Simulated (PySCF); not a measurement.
**Accurate constants of LiBr, step by step**

Aim: bond length, wavenumber and bond energy of LiBr near the limit of CCSD(T), built from two basis sets and any small corrections listed.

Method: CCSD(T) on RHF, scalar-relativistic core potentials; program: PySCF 2.14.0.

2 further runs of the same task are left out: 2 set aside as unsound or not needed.

## (1) The job

```yaml
molecule: LiBr
state: singlet, unpaired electrons none
smaller_basis: Li cc-pVTZ, Br cc-pVTZ-PP with ECP10
larger_basis: Li cc-pVQZ, Br cc-pVQZ-PP with ECP10
frozen_core_orbitals: 10
extrapolation: correlation as n⁻³ (n = 3, 4), Hartree–Fock as (n+1)·exp(−9√n)
corrections: core–valence correlation
distances_Å: 1.9219, 2.0093, 2.0966, 2.1840, 2.2714, 2.3806, 2.4898
masses_u: 7.0160, 78.9183
dissociation_limit: Li + Br
```

Command:

```bash
$ OMP_NUM_THREADS=4 python comp.py task.json out
```

## (2) Coupled cluster at each distance

**Question.** What will these runs give? Wanted: for each run, Re; ωe; ωexe; αe; De.

**Answer**, as computed:

```
               level  Re (Å)  ωe (cm⁻¹)  ωexe (cm⁻¹)  αe (cm⁻¹)  De (eV)
CCSD(T)/cc-pVTZ(-PP)  2.1974      554.8         3.29    0.00535    4.223
CCSD(T)/cc-pVQZ(-PP)  2.1943      553.8         3.37    0.00543    4.362
              HF/CBS  2.1904      558.5         3.44    0.00544    3.262
             MP2/CBS  2.1945      553.7         3.41    0.00545    4.499
            CCSD/CBS  2.1900      557.0         3.41    0.00546    4.375
         CCSD(T)/CBS  2.1931      554.0         3.41    0.00547    4.461
      CCSD(T)/CBS+CV  2.1770      561.1         3.47    0.00555    4.499
```

Differences from the measured constants:

| level | Re (mÅ) | ωe (%) |
| --- | --- | --- |
| CCSD(T)/cc-pVTZ(-PP) | +27 | -1.5 |
| CCSD(T)/cc-pVQZ(-PP) | +24 | -1.7 |
| HF/CBS | +20 | -0.8 |
| MP2/CBS | +24 | -1.7 |
| CCSD/CBS | +20 | -1.1 |
| CCSD(T)/CBS | +23 | -1.6 |
| CCSD(T)/CBS+CV | +7 | -0.4 |

What this shows: The last step gives Re = 2.1770 Å, ωe = 561.1 cm⁻¹ and De = 4.499 eV; the smaller basis alone is off from it by +20.4 mÅ and -0.28 eV. Near the minimum the mean field binds by 3.26 eV and correlation adds 1.20 eV of binding. Measured (Huber and Herzberg, Constants of Diatomic Molecules, 1979): Re = 2.170427 Å, ωe = 563.16 cm⁻¹, so the last step misses by +6.6 mÅ and -2.1 cm⁻¹. T1 is 0.006. Spin–orbit coupling and excitations beyond (T) are left out.

**Sources of the measured values.**

Huber and Herzberg, Constants of Diatomic Molecules, 1979 reports, for the gas: bond length Re 2.17043 Å; harmonic wavenumber ωe 563.16 cm⁻¹.
